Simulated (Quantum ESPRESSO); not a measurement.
A calculation with Quantum ESPRESSO 7.5 of ReOs (ASE script, structure from a P1 CIF):

run.py

```python
import numpy as np
from ase.calculators.espresso import Espresso, EspressoProfile
from ase.io import read

atoms = read('ReOs.cif')

input_data = {
    'control': {'calculation': 'scf', 'prefix': 'pwscf', 'outdir': './tmp', 'tprnfor': True, 'tstress': True, 'disk_io': 'nowf'},
    'system': {'ecutwfc': 55.0, 'ecutrho': 440.0, 'nbnd': 23, 'occupations': 'smearing', 'smearing': 'fd', 'degauss': 0.00367493},
    'electrons': {'conv_thr': 4e-10, 'electron_maxstep': 120, 'mixing_beta': 0.5},
}
pseudopotentials = {'Re': 'Re_pbe_v1.2.uspp.F.UPF', 'Os': 'Os_pbe_v1.2.uspp.F.UPF'}
profile = EspressoProfile(command='pw.x', pseudo_dir='pseudo')
dft = Espresso(profile=profile, input_data=input_data, pseudopotentials=pseudopotentials, kpts=(11, 11, 6), koffset=(0, 0, 0))
atoms.calc = dft

print(f'energy {atoms.get_potential_energy():.8f} eV')
print('forces (eV/A)')
print(np.round(atoms.get_forces(), 6))
print('stress (eV/A^3, Voigt)')
print(np.round(atoms.get_stress(), 8))
print(f'Fermi level {dft.get_fermi_level():.4f} eV')
```

The input ReOs.cif:

```cif
data_ReOs
_cell_length_a 2.75733035
_cell_length_b 2.75733035
_cell_length_c 4.38242818
_cell_angle_alpha 90.00000000
_cell_angle_beta 90.00000000
_cell_angle_gamma 120.00000009
_space_group_name_H-M_alt 'P1'
_space_group_name_Hall 'P 1'
_space_group_IT_number 1
loop_
_space_group_symop_operation_xyz
'x,y,z'
loop_
_atom_site_label
_atom_site_type_symbol
_atom_site_symmetry_multiplicity
_atom_site_Wyckoff_symbol
_atom_site_fract_x
_atom_site_fract_y
_atom_site_fract_z
_atom_site_occupancy
Re1 Re 1 a 0.6818054400 0.3366205600 0.4925927800 1
Os1 Os 1 a 0.9848612300 0.9967127700 0.0074072200 1
```

Potentials or basis: SSSP 1.3 efficiency PBE.

Run with:

```console
$ OMP_NUM_THREADS=1 python run.py
```

The cell comes from a database or a generator and needn't be the stable form of this composition.

Q: Write the same calculation in another form: native input, structure typed inline.

A: As run:

pw.in

```
&CONTROL
  calculation = 'scf'
  prefix = 'pwscf'
  outdir = './tmp'
  pseudo_dir = './pseudo'
  tprnfor = .true.
  tstress = .true.
  disk_io = 'low'
/
&SYSTEM
  ibrav = 0
  nat = 2
  ntyp = 2
  ecutwfc = 55
  ecutrho = 440
  nbnd = 23
  occupations = 'smearing'
  smearing = 'fd'
  degauss = 0.00367493
/
&ELECTRONS
  conv_thr = 4d-10
  electron_maxstep = 120
  mixing_beta = 0.5
/
ATOMIC_SPECIES
Re   186.2070 Re_pbe_v1.2.uspp.F.UPF
Os   190.2300 Os_pbe_v1.2.uspp.F.UPF
CELL_PARAMETERS angstrom
   2.7573303500    0.0000000000    0.0000000000
  -1.3786651800    2.3879181300    0.0000000000
   0.0000000000    0.0000000000    4.3824281800
ATOMIC_POSITIONS crystal
Re     0.6818054400    0.3366205600    0.4925927800
Os     0.9848612300    0.9967127700    0.0074072200
K_POINTS automatic
11 11 6 0 0 0
```

Contents of pp_density.in:

```
&INPUTPP
  prefix = 'pwscf'
  outdir = './tmp'
  filplot = 'density.dat'
  plot_num = 0
/
&PLOT
  nfile = 1
  filepp(1) = 'density.dat'
  iflag = 3
  output_format = 6
  fileout = 'density.cube'
/
```

File pp_potential.in:

```
&INPUTPP
  prefix = 'pwscf'
  outdir = './tmp'
  filplot = 'potential.dat'
  plot_num = 11
/
&PLOT
  nfile = 1
  filepp(1) = 'potential.dat'
  iflag = 3
  output_format = 6
  fileout = 'potential.cube'
/
```

Potentials or basis: SSSP 1.3 efficiency PBE.

Launch:

```bash
$ OMP_NUM_THREADS=1 pw.x -in pw.in > pw.out
$ OMP_NUM_THREADS=1 pp.x -in pp_density.in > pp_density.out
$ OMP_NUM_THREADS=1 pp.x -in pp_potential.in > pp_potential.out
```

Both were run:

|  | ASE script, structure from a P1 CIF | native input, structure typed inline |
| --- | --- | --- |
| Pressure | 4.9 GPa | 4.9 GPa |
| Largest force | 0.916 eV/Å | 0.916 eV/Å |
| Band gap on the k mesh | none (metal or under the smearing width) | none (metal or under the smearing width) |

Keys that steer only the numerical path or the files written may differ.

Timing: two timed runs behind this (PBE single point; inputs of 2 atoms) took 2.3 min of wall time each, on one thread of AMD EPYC 7R13 (Zen 3). The hosts were shared with other jobs, which can slow a run.
